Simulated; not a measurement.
# NaTiO2: structure types compared, part 2 of 3

Which of 2 starting structures gives the lowest energy for NaTiO2? Each is relaxed alike.

DFT PBE, scalar-relativistic, plane waves, PAW. Earlier steps stand in the parts before.

## Step 5: A first look at the start (candidate B)

Input file input.yaml:

```yaml
crystal:
  lattice:
    - [0.0, 4.40867, 4.40867]
    - [4.40867, 0.0, 4.40867]
    - [4.40867, 4.40867, 0.0]
  atoms:
    - { symbol: Na, position: [0.125, 0.125, 0.625] }
    - { symbol: Na, position: [0.125, 0.125, 0.125] }
    - { symbol: Na, position: [0.125, 0.625, 0.125] }
    - { symbol: Na, position: [0.625, 0.125, 0.125] }
    - { symbol: Ti, position: [0.125, 0.625, 0.625], spin: 1.0 }
    - { symbol: Ti, position: [0.625, 0.625, 0.625], spin: 1.0 }
    - { symbol: Ti, position: [0.625, 0.125, 0.625], spin: 1.0 }
    - { symbol: Ti, position: [0.625, 0.625, 0.125], spin: 1.0 }
    - { symbol: O, position: [0.416299, 0.86123367, 0.86123367] }
    - { symbol: O, position: [0.38876633, 0.38876633, 0.833701] }
    - { symbol: O, position: [0.86123367, 0.416299, 0.86123367] }
    - { symbol: O, position: [0.86123367, 0.86123367, 0.86123367] }
    - { symbol: O, position: [0.38876633, 0.38876633, 0.38876633] }
    - { symbol: O, position: [0.38876633, 0.833701, 0.38876633] }
    - { symbol: O, position: [0.86123367, 0.86123367, 0.416299] }
    - { symbol: O, position: [0.833701, 0.38876633, 0.38876633] }
basis:
  ecutwfc: 420
kpoints:
  mp_grid: { grid: [4, 4, 4] }
hamiltonian:
  xc: pbe
scf:
  occupations: { method: gaussian, width: 0.1 }
  lower_state_search: "off"
output:
  forces: true
  stress: true
  eigenvalues: true
  populations: true
magnetization:
  spin_polarized: true
```

Run with:

```bash
> dft run input.yaml --threads 1 --pin off --max-ram 2560MiB --backend cpu --events-out ev --progress --plain --runs-dir out
```

What it wrote (excerpt; [...] marks lines left out):

```text
[...]
SCF converged after 24 iterations
Magnetization: 0.0000 μB (66.0000 up, 66.0000 down)
Absolute magnetization: 0.0000 μB (∫|ρ↑−ρ↓|, with the PAW one-centre terms)
Spin contamination: 0.0000 ħ² per cell (⟨S²⟩ above its minimum at these occupations)
[...]
Free energy (F): -20502.509739 eV
[...]
E sigma→0 (E₀):  -20502.491692 eV
Entropy (-TS):   -0.036093 eV (-2.256 meV/atom)
Fermi energy:    11.815890 eV
[...]
     3     Na      8.2692    -0.0000
     4     Ti     10.9022     0.0000
     5     Ti     10.9022     0.0000
     6     Ti     10.9022     0.0000
     7     Ti     10.9022     0.0000
     8      O      6.8522     0.0000
     9      O      6.8522     0.0000
    10      O      6.8522     0.0000
    11      O      6.8522     0.0000
    12      O      6.8522     0.0000
    13      O      6.8522     0.0000
    14      O      6.8522     0.0000
    15      O      6.8522     0.0000
  spilling = 0.003762 (of n_electrons = 132.000000)
```

It took 43 s on 1 thread of Arm Neoverse V1, shared host; peak memory 0.58 GiB.

Per atom:

| atom | Löwdin electrons |
| --- | --- |
| Na1 | 8.27 |
| Na2 | 8.27 |
| Na3 | 8.27 |
| Na4 | 8.27 |
| Ti5 | 10.90 |
| Ti6 | 10.90 |
| Ti7 | 10.90 |
| Ti8 | 10.90 |
| O9 | 6.85 |
| O10 | 6.85 |
| O11 | 6.85 |
| O12 | 6.85 |
| O13 | 6.85 |
| O14 | 6.85 |
| O15 | 6.85 |
| O16 | 6.85 |

The Löwdin counts miss 0.50 of the 132 electrons, which the atomic orbitals do not span, so they are no charges.

Read-out: pressure -0.9 GPa, largest force 0.12 eV/Å, gap on this mesh none (metal). The gap decides the next run's mesh: 8×8×8 points.

## Step 6: Relaxing cell and atoms (candidate B)

Edit input.yaml of step 5 so:

```diff
@@ -10,6 +10,6 @@
     - { symbol: Na, position: [0.625, 0.125, 0.125] }
-    - { symbol: Ti, position: [0.125, 0.625, 0.625], spin: 1.0 }
-    - { symbol: Ti, position: [0.625, 0.625, 0.625], spin: 1.0 }
-    - { symbol: Ti, position: [0.625, 0.125, 0.625], spin: 1.0 }
-    - { symbol: Ti, position: [0.625, 0.625, 0.125], spin: 1.0 }
+    - { symbol: Ti, position: [0.125, 0.625, 0.625] }
+    - { symbol: Ti, position: [0.625, 0.625, 0.625] }
+    - { symbol: Ti, position: [0.625, 0.125, 0.625] }
+    - { symbol: Ti, position: [0.625, 0.625, 0.125] }
     - { symbol: O, position: [0.416299, 0.86123367, 0.86123367] }
@@ -25,3 +25,3 @@
 kpoints:
-  mp_grid: { grid: [4, 4, 4] }
+  mp_grid: { grid: [8, 8, 8] }
 hamiltonian:
@@ -30,3 +30,2 @@
   occupations: { method: gaussian, width: 0.1 }
-  lower_state_search: "off"
 output:
@@ -35,4 +34,6 @@
   eigenvalues: true
-  populations: true
-magnetization:
-  spin_polarized: true
+relax:
+  adjacent_minimum: "off"
+  f_tol: 0.01
+  max_steps: 80
+  cell: { stress_tol: 0.05 }
```

Run with:

```bash
> dft run input.yaml --threads 1 --pin off --max-ram 2560MiB --backend cpu --events-out ev --progress --plain --runs-dir out
```

What it wrote:

```text
Warning: RAYON_NUM_THREADS=1 ignored (pool sized by the plan → 1); use --threads N
Engine: dft, aarch64-unknown-linux-gnu
Pseudopotentials: kind: paw
Pseudopotential: Na, paw, valence charge 9, recommended cutoff 420 eV (normal), Na.paw
Pseudopotential: Ti, paw, valence charge 12, recommended cutoff 420 eV (normal), Ti.paw
Pseudopotential: O, paw, valence charge 6, recommended cutoff 420 eV (normal), O.paw
Functional definition: PBE
  parameter kappa = 0.804
  parameter beta = 0.06672455060314922
  exchange = pbe_x(kappa = kappa, mu = beta*pi^2/3)
  correlation = pbe_c(beta = beta)
Crystal: 16 atoms, lattice volume = 171.377 Å³
Basis set: ecut = 420 eV, 3383 PW (Γ), exchange–correlation on 90×90×90 points (8 copies of the dense FFT grid, shifted against one another)
Bands: 82, of which v1, the nominal top of the filled ones, is band 66 counted from 1 (65 counted from 0)
Symmetry: 48 space group operations
Space group: Fd-3m (ITA 227), of the structure as read, at distance tolerance 5.6e-5 Å
k-points: 29 of 512
Non-local potential: Na, projectors of the file, l = 0: 3, l = 1: 2, l = 2: 1
Non-local potential: Ti, projectors of the file, l = 0: 3, l = 1: 2, l = 2: 3, l = 3: 1
Non-local potential: O, projectors of the file, l = 0: 2, l = 1: 2, l = 2: 1
PAW form: soft (Blöchl's): semilocal exchange-correlation on the pseudo side does not see the compensation charge
PAW one-centre angular grid: Na, 110 points (default); XC on 64 Gauss nodes
PAW one-centre angular grid: Ti, 590 points (default); XC on 64 Gauss nodes
PAW one-centre angular grid: O, 110 points (default); XC on 64 Gauss nodes
Initial density: superposition of atomic densities (neutral atoms: chi_scale 0, normalization atom), corrected by the library's trained network
Initial wavefunctions: pseudopotential atomic-orbital guess
Functional: x = pbe(κ = 0.804, μ = 0.2195149727645171), c = pbe(β = 0.06672455060314922)
SCF iter   1: F=—  HF=-20502.556721 eV  |F-HF|=—  |Δ(HF+E_count)|=         —  Δρ=1.13e-2  dr2=1.20e-1  ethr=1.77e-3  ⟨swp⟩=5.8  Hψ=9165  notcnv=0
preconditioner: auto → LDOS  [metal: Δε(μ)=0.010 eV  Ē_g=14.135 eV  σ=0.100 eV  W_gap=0.05  n_scr=58 (ndim 8)  ℏωp=27.2 eV  f_vac=0.017  D(μ)=5.33/eV (n_scr^D=50)  β→1.0]
SCF iter   2: F=—  HF=-20502.531289 eV  |F-HF|=—  |Δ(HF+E_count)|=   2.54e-2  Δρ=6.57e-3  dr2=4.19e-2  ethr=9.08e-5  ⟨swp⟩=2.0  Hψ=4959  notcnv=0  defer=174
SCF iter   3: F=—  HF=-20502.514436 eV  |F-HF|=—  |Δ(HF+E_count)|=   1.69e-2  Δρ=1.18e-3  dr2=2.09e-3  ethr=3.17e-5  ⟨swp⟩=2.0  Hψ=3910  notcnv=0  defer=174
SCF iter   4: F=—  HF=-20502.514101 eV  |F-HF|=—  |Δ(HF+E_count)|=   3.35e-4  Δρ=3.47e-4  dr2=1.23e-4  ethr=1.58e-6  ⟨swp⟩=2.0  Hψ=3194  notcnv=0  defer=174
SCF iter   5: F=—  HF=-20502.514082 eV  |F-HF|=—  |Δ(HF+E_count)|=   1.84e-5  Δρ=5.95e-5  dr2=4.46e-6  ethr=9.29e-8  ⟨swp⟩=2.0  Hψ=3200  notcnv=0  defer=174
SCF iter   6: F=—  HF=-20502.514232 eV  |F-HF|=—  |Δ(HF+E_count)|=   1.50e-4  Δρ=1.63e-5  dr2=3.67e-7  ethr=3.38e-9  ⟨swp⟩=2.0  Hψ=3656  notcnv=0  defer=68
SCF iter   7: F=-20502.514232 eV  HF=-20502.514232 eV  |F-HF|=1.18e-9  |Δ(HF+E_count)|=   5.11e-8  Δρ=3.13e-6  dr2=8.21e-9  ethr=7.58e-11  ⟨swp⟩=8.3  Hψ=8981  notcnv=0
SCF 1 converged in 7 iterations: F = -20502.514232 eV  dr2 = 8.21e-9
relax step   1: F+E_penalty+E_count = -20502.51423226 eV  Δ(F+E_penalty+E_count) = +0.000e0 eV  max|allowed force component| = 6.732e-2 eV/Å  Δτ_max = 0.0000 Å  P = -0.883 GPa  Ω = 171.377 Å³  (7 SCF iters, dr2 threshold 1.00e-7 eV, accepted)
Crystal: 16 atoms, lattice volume = 170.934 Å³
Initial density: handed on by an earlier stage of this run
Initial wavefunctions: those handed on with the density
iter 1 solved again at ethr=3.80e-7 eV; its pass at ethr=3.10e-3 eV (dr2=5.02e-4 eV) is discarded
SCF iter   1: F=—  HF=-20502.519867 eV  |F-HF|=—  |Δ(HF+E_count)|=         —  Δρ=6.85e-4  dr2=4.56e-4  ethr=3.80e-7  ⟨swp⟩=2.2  Hψ=9749  notcnv=0
preconditioner: auto → LDOS  [metal: Δε(μ)=0.005 eV  Ē_g=14.237 eV  σ=0.100 eV  W_gap=0.03  n_scr=58 (ndim 8)  ℏωp=27.2 eV  f_vac=0.018  D(μ)=6.29/eV (n_scr^D=58)  β→1.0]
SCF iter   2: F=—  HF=-20502.519833 eV  |F-HF|=—  |Δ(HF+E_count)|=   3.34e-5  Δρ=5.74e-4  dr2=3.52e-4  ethr=3.45e-7  ⟨swp⟩=2.0  Hψ=4302  notcnv=0
SCF iter   3: F=—  HF=-20502.519737 eV  |F-HF|=—  |Δ(HF+E_count)|=   9.60e-5  Δρ=5.89e-5  dr2=5.48e-6  ethr=2.67e-7  ⟨swp⟩=2.0  Hψ=3331  notcnv=0
SCF iter   4: F=-20502.519736 eV  HF=-20502.519737 eV  |F-HF|=7.07e-7  |Δ(HF+E_count)|=   3.98e-7  Δρ=2.61e-5  dr2=1.07e-6  ethr=1.21e-9  ⟨swp⟩=5.7  Hψ=8636  notcnv=0
SCF 2 converged in 4 iterations: F = -20502.519736 eV  dr2 = 1.07e-6
relax step   2: F+E_penalty+E_count = -20502.51973627 eV  Δ(F+E_penalty+E_count) = -5.504e-3 eV  max|allowed force component| = 1.399e-2 eV/Å  Δτ_max = 0.0043 Å  P = -0.228 GPa  Ω = 170.934 Å³  energy of the carried Pulay correction = +1.550e-3 eV  (4 SCF iters, dr2 threshold 1.60e-6 eV, accepted)
Crystal: 16 atoms, lattice volume = 170.768 Å³
iter 1 solved again at ethr=3.46e-8 eV; its pass at ethr=3.10e-3 eV (dr2=4.57e-5 eV) is discarded
SCF iter   1: F=—  HF=-20502.520546 eV  |F-HF|=—  |Δ(HF+E_count)|=         —  Δρ=1.93e-4  dr2=3.96e-5  ethr=3.46e-8  ⟨swp⟩=2.2  Hψ=9953  notcnv=0
preconditioner: auto → LDOS  [metal: Δε(μ)=0.005 eV  Ē_g=14.250 eV  σ=0.100 eV  W_gap=0.03  n_scr=58 (ndim 8)  ℏωp=27.3 eV  f_vac=0.019  D(μ)=6.28/eV (n_scr^D=58)  β→1.0]
SCF iter   2: F=—  HF=-20502.520547 eV  |F-HF|=—  |Δ(HF+E_count)|=   1.54e-6  Δρ=1.63e-4  dr2=2.84e-5  ethr=3.00e-8  ⟨swp⟩=2.0  Hψ=4294  notcnv=0
SCF iter   3: F=—  HF=-20502.520540 eV  |F-HF|=—  |Δ(HF+E_count)|=   7.49e-6  Δρ=2.03e-5  dr2=7.21e-7  ethr=2.15e-8  ⟨swp⟩=2.0  Hψ=3327  notcnv=0
SCF iter   4: F=—  HF=-20502.520540 eV  |F-HF|=—  |Δ(HF+E_count)|=   7.07e-9  Δρ=1.01e-5  dr2=1.51e-7  ethr=9.81e-11  ⟨swp⟩=4.3  Hψ=7502  notcnv=0
SCF iter   5: F=-20502.520540 eV  HF=-20502.520540 eV  |F-HF|=1.14e-9  |Δ(HF+E_count)|=   1.78e-8  Δρ=1.91e-6  dr2=2.48e-9  ethr=9.81e-11  ⟨swp⟩=5.0  Hψ=7972  notcnv=0
SCF 3 converged in 5 iterations: F = -20502.520540 eV  dr2 = 2.48e-9
relax step   3: F+E_penalty+E_count = -20502.52053982 eV  Δ(F+E_penalty+E_count) = -8.036e-4 eV  max|allowed force component| = 7.213e-4 eV/Å  Δτ_max = 0.0011 Å  P = -0.012 GPa  Ω = 170.768 Å³  energy of the carried Pulay correction = +2.131e-3 eV  (5 SCF iters, dr2 threshold 1.30e-7 eV, accepted)
Initial wavefunctions: pseudopotential atomic-orbital guess (no wavefunctions were taken with the density)
iter 1 solved again at ethr=9.47e-9 eV; its pass at ethr=3.10e-3 eV (dr2=1.25e-5 eV) is discarded
SCF iter   1: F=—  HF=-20502.518592 eV  |F-HF|=—  |Δ(HF+E_count)|=         —  Δρ=2.53e-5  dr2=1.69e-7  ethr=9.47e-9  ⟨swp⟩=3.3  Hψ=15883  notcnv=0
preconditioner: auto → LDOS  [metal: Δε(μ)=0.005 eV  Ē_g=14.251 eV  σ=0.100 eV  W_gap=0.03  n_scr=58 (ndim 8)  ℏωp=27.3 eV  f_vac=0.019  D(μ)=6.29/eV (n_scr^D=58)  β→1.0]
SCF iter   2: F=—  HF=-20502.518739 eV  |F-HF|=—  |Δ(HF+E_count)|=   1.47e-4  Δρ=1.21e-5  dr2=1.67e-7  ethr=1.28e-10  ⟨swp⟩=2.0  Hψ=3374  notcnv=0
SCF iter   3: F=—  HF=-20502.518739 eV  |F-HF|=—  |Δ(HF+E_count)|=   3.92e-8  Δρ=2.76e-6  dr2=7.28e-9  ethr=1.26e-10  ⟨swp⟩=2.0  Hψ=3340  notcnv=0
SCF iter   4: F=-20502.518739 eV  HF=-20502.518739 eV  |F-HF|=7.28e-12  |Δ(HF+E_count)|=   1.17e-9  Δρ=3.17e-7  dr2=6.78e-11  ethr=1.00e-12  ⟨swp⟩=4.3  Hψ=9225  notcnv=0
SCF 4 converged in 4 iterations: F = -20502.518739 eV  dr2 = 6.78e-11
relax step   4: F+E_penalty+E_count = -20502.51873890 eV  Δ(F+E_penalty+E_count) = +1.801e-3 eV  max|allowed force component| = 7.302e-4 eV/Å  Δτ_max = 0.0000 Å  P = -0.033 GPa  Ω = 170.768 Å³  stress off target by 3.28e-2 GPa  SCF on the basis re-selected at this cell (its energy is not comparable with the rows above)  (4 SCF iters)
basis re-selected at this cell: Δ(F+E_penalty+E_count) = +1.801e-3 eV, ΔP = -0.021 GPa vs the last step (what re-selecting the basis moved, of the pressure what is left beyond the Pulay correction that the steps carried, after the strain that the cell walked since its last selection, with what the two solves' SCF thresholds leave and, on support functions, any second-order correction that the steps lacked; it is no measure of the basis error at this ecutwfc). This SCF's stress stands 3.28e-2 GPa from its target on what of the cell is left free (relax.cell.stress_tol is 5.00e-2 GPa) and its largest allowed force component is 7.30e-4 eV/Å (relax.f_tol is 1.00e-2 eV/Å): within both
SCF converged after 4 iterations
Free energy (F): -20502.518739 eV
Harris-Foulkes:  -20502.518739 eV  (|F-HF|=7.28e-12)
Internal energy: -20502.487290 eV  (E = F + TS)
E sigma→0 (E₀):  -20502.503014 eV
Entropy (-TS):   -0.031449 eV (-1.966 meV/atom)
Fermi energy:    11.887982 eV
--- Per-component energies (eV) ---
  E_band       = -1341.394115
  E_kinetic    = 2985.133694
  E_local      = -9974.680080  (includes V_loc(G=0)·N_el)
  E_nonlocal   = 871.765314
  E_hartree    = 3675.261758
  E_xc         = -1145.916421
  E_vxc        = -1454.707044  (∫ρ·V_xc dr)
  E_paw        = -6502.945173  (= ΣΔE_a)
  E_vpaw       = -1119.450132  (= ΣTr[D̂ρ^β])
  E_aug_tail   = 0.020103  (compensation charges beyond the density's cutoff)
  E_ewald      = -10411.126484
  E_smearing   = -0.031449  (= −TS)
  E_closure    = -0.000000  (closes the sum)
  Σ components = -20502.518739   (vs F -20502.518739, Δ=0.00e0)
--- Forces (eV/Å), atoms counted from 1 ---
  atom   1  Na    -0.00000000     0.00000000     0.00000000
  atom   2  Na    -0.00000000     0.00000000    -0.00000000
  atom   3  Na     0.00000000    -0.00000000     0.00000000
  atom   4  Na     0.00000000     0.00000000    -0.00000000
  atom   5  Ti    -0.00000000     0.00000000     0.00000000
  atom   6  Ti     0.00000000    -0.00000000     0.00000000
  atom   7  Ti     0.00000000     0.00000000    -0.00000000
  atom   8  Ti     0.00000000    -0.00000000    -0.00000000
  atom   9  O      0.00073025    -0.00073025    -0.00073025
  atom  10  O      0.00073025     0.00073025    -0.00073025
  atom  11  O     -0.00073025     0.00073025    -0.00073025
  atom  12  O      0.00073025     0.00073025     0.00073025
  atom  13  O     -0.00073025    -0.00073025    -0.00073025
  atom  14  O      0.00073025    -0.00073025     0.00073025
  atom  15  O     -0.00073025    -0.00073025     0.00073025
  atom  16  O     -0.00073025     0.00073025     0.00073025
  max |Σ_I F_I| component: 1.59e-17 eV/Å
--- Stress (GPa, compression-positive) ---
       -0.032807       0.000000       0.000000
        0.000000      -0.032807       0.000000
        0.000000       0.000000      -0.032807
  P = ⅓ Tr σ = -0.0328 GPa (-0.328 kbar)
--- Band table (eV; the first three rows and the last of 29) ---
  k-point 0: bands = ["-46.6687", "-46.6254", "-46.6254", "-46.6254", "-40.7242", "-40.7083", "-40.7083", "-40.7083", "-23.4914", "-23.1585", "-23.1585", "-23.1585", "-22.8337", "-22.8337", "-22.8336", "-22.8336", "-22.8336", "-22.7163", "-22.7163", "-22.7163", "-12.8433", "-12.7690", "-12.7690", "-12.7690", "-12.6836", "-12.6836", "-12.6135", "-12.6135", "-12.6135", "-12.5988", "-12.5988", "-12.5988", "-8.8006", "-7.9915", "-7.9915", "-7.9915", "-7.6075", "-7.4400", "-7.4400", "-7.4400", "3.7313", "4.1901", "4.1901", "4.1901", "5.3362", "5.3999", "5.3999", "5.4226", "5.4226", "6.0308", "6.0308", "6.0308", "6.6276", "6.6276", "6.6276", "6.9983", "6.9983", "6.9983", "7.1681", "7.1681", "7.1681", "7.8521", "7.8521", "7.8521", "10.7970", "10.7970", "11.7914", "12.1227", "12.1227", "12.1227", "12.8119", "12.8119", "12.8119", "12.9258", "12.9258", "12.9258", "13.8225", "14.6830", "14.6830", "14.6830", "14.7807", "14.7807"]
  k-point 1: bands = ["-46.6674", "-46.6266", "-46.6254", "-46.6254", "-40.7238", "-40.7087", "-40.7083", "-40.7083", "-23.4810", "-23.1635", "-23.1557", "-23.1557", "-22.8398", "-22.8337", "-22.8337", "-22.8315", "-22.8315", "-22.7215", "-22.7215", "-22.7163", "-12.8380", "-12.7691", "-12.7652", "-12.7652", "-12.6837", "-12.6837", "-12.6175", "-12.6175", "-12.6136", "-12.6077", "-12.5995", "-12.5995", "-8.7593", "-7.9824", "-7.9724", "-7.9724", "-7.6317", "-7.4692", "-7.4594", "-7.4594", "3.8057", "4.2524", "4.2524", "4.2820", "5.3304", "5.3761", "5.3761", "5.4218", "5.4218", "6.0150", "6.0245", "6.0245", "6.5821", "6.6396", "6.6396", "6.9093", "6.9453", "6.9453", "7.1397", "7.1397", "7.1912", "7.6773", "7.8389", "7.8389", "10.8919", "10.8919", "11.8299", "12.1361", "12.1398", "12.1398", "12.7892", "12.7892", "12.7993", "12.8953", "12.8953", "12.9261", "14.0152", "14.6522", "14.6522", "14.6525", "14.7330", "14.7330"]
  k-point 2: bands = ["-46.6641", "-46.6299", "-46.6254", "-46.6254", "-40.7226", "-40.7100", "-40.7083", "-40.7083", "-23.4536", "-23.1782", "-23.1490", "-23.1490", "-22.8548", "-22.8336", "-22.8336", "-22.8248", "-22.8248", "-22.7354", "-22.7354", "-22.7163", "-12.8256", "-12.7660", "-12.7553", "-12.7553", "-12.6835", "-12.6835", "-12.6322", "-12.6294", "-12.6294", "-12.6138", "-12.6006", "-12.6006", "-8.6447", "-7.9622", "-7.9191", "-7.9191", "-7.7114", "-7.5317", "-7.5135", "-7.5135", "4.0095", "4.4246", "4.4246", "4.5481", "5.2929", "5.3175", "5.3175", "5.4152", "5.4152", "5.9786", "6.0144", "6.0144", "6.4445", "6.5743", "6.5743", "6.6964", "6.8236", "6.8236", "7.1490", "7.1490", "7.2445", "7.2609", "7.8032", "7.8032", "11.1247", "11.1247", "11.9151", "12.1613", "12.1842", "12.1842", "12.6850", "12.6850", "12.7672", "12.8573", "12.8573", "12.9268", "14.5245", "14.5780", "14.5780", "14.5900", "14.6117", "14.6117"]
  k-point 28: bands = ["-46.6470", "-46.6470", "-46.6254", "-46.6254", "-40.7163", "-40.7163", "-40.7083", "-40.7083", "-23.3112", "-23.3112", "-23.1222", "-23.1222", "-22.8638", "-22.8638", "-22.8185", "-22.8185", "-22.7828", "-22.7828", "-22.7493", "-22.7493", "-12.7586", "-12.7586", "-12.7326", "-12.7326", "-12.6867", "-12.6867", "-12.6765", "-12.6765", "-12.6350", "-12.6350", "-12.6124", "-12.6124", "-8.1728", "-8.1728", "-7.8123", "-7.8123", "-7.7176", "-7.7176", "-7.6592", "-7.6592", "4.8765", "4.8765", "4.9505", "4.9505", "5.1766", "5.1766", "5.3785", "5.3785", "5.4766", "5.4766", "5.9741", "5.9741", "6.0782", "6.0782", "6.3044", "6.3044", "6.7942", "6.7942", "6.9731", "6.9731", "7.3654", "7.3654", "7.3673", "7.3673", "11.9320", "11.9320", "11.9837", "11.9837", "12.3149", "12.3149", "12.4123", "12.4123", "12.7768", "12.7768", "12.8511", "12.8511", "13.9318", "13.9318", "14.4231", "14.4231", "14.6613", "14.6613"]
--- Relaxed structure (3 steps of the walk, 3 accepted, 1 SCFs on fresh bases) ---
  F+E_penalty+E_count = -20502.51873890 eV   max|allowed force component| = 7.302e-4 eV/Å   (the final SCF, on the basis selected at the relaxed cell)
  cell:  # Å, volume = 170.7682 Å³
    - [4.697296092825622e-34, 4.4034422692319035, 4.4034422692319035]
    - [4.4034422692319035, 2.7069163924757827e-34, 4.4034422692319035]
    - [4.4034422692319035, 4.4034422692319035, 3.200530558162543e-34]
  atoms:
    - { symbol: Na, position: [0.125, 0.125, 0.6250000000000001] }
    - { symbol: Na, position: [0.125, 0.125, 0.125] }
    - { symbol: Na, position: [0.125, 0.6250000000000001, 0.12499999999999994] }
    - { symbol: Na, position: [0.6250000000000001, 0.125, 0.12499999999999994] }
    - { symbol: Ti, position: [0.1250000000000001, 0.625, 0.625] }
    - { symbol: Ti, position: [0.625, 0.625, 0.625] }
    - { symbol: Ti, position: [0.625, 0.1250000000000001, 0.625] }
    - { symbol: Ti, position: [0.625, 0.625, 0.1250000000000001] }
    - { symbol: O, position: [0.4173466213236807, 0.860884459558773, 0.8608844595587731] }
    - { symbol: O, position: [0.38911554044122687, 0.38911554044122687, 0.8326533786763194] }
    - { symbol: O, position: [0.860884459558773, 0.4173466213236807, 0.8608844595587731] }
    - { symbol: O, position: [0.860884459558773, 0.860884459558773, 0.860884459558773] }
    - { symbol: O, position: [0.38911554044122687, 0.38911554044122687, 0.38911554044122687] }
    - { symbol: O, position: [0.38911554044122687, 0.8326533786763194, 0.38911554044122687] }
    - { symbol: O, position: [0.860884459558773, 0.860884459558773, 0.4173466213236807] }
    - { symbol: O, position: [0.8326533786763194, 0.38911554044122687, 0.38911554044122687] }
```

It took 1.9 min on 1 thread of Arm Neoverse V1, shared host; peak memory 0.62 GiB.

Step by step:

```csv
step,energy from step 1 (eV/cell),largest force component (eV/Å),pressure (GPa),volume (Å³)
1,0.0000,0.0673,-0.88,171.38
2,-0.0055,0.0140,-0.23,170.93
3,-0.0063,0.0007,-0.01,170.77
4,-0.0045,0.0007,-0.03,170.77
```

Step 1 is the start. Step 4 repeats the geometry before it on a plane-wave basis chosen anew for that cell, so its energy need not be comparable with the rows above.

|  | before | after | change |
| --- | --- | --- | --- |
| a (Å) | 6.235 | 6.227 | -0.1 % |
| b (Å) | 6.235 | 6.227 | -0.1 % |
| c (Å) | 6.235 | 6.227 | -0.1 % |
| volume (Å³/atom) | 10.71 | 10.67 | -0.4 % |
| shortest distance (Å) | 2.090 | 2.085 | -0.2 % |
| space group (0.01 Å) | Fd-3m | Fd-3m | same |

Forces and stress were held to the start's 48 operations: a distortion of lower symmetry was not tested.

(Continued in part 3 of 3.)
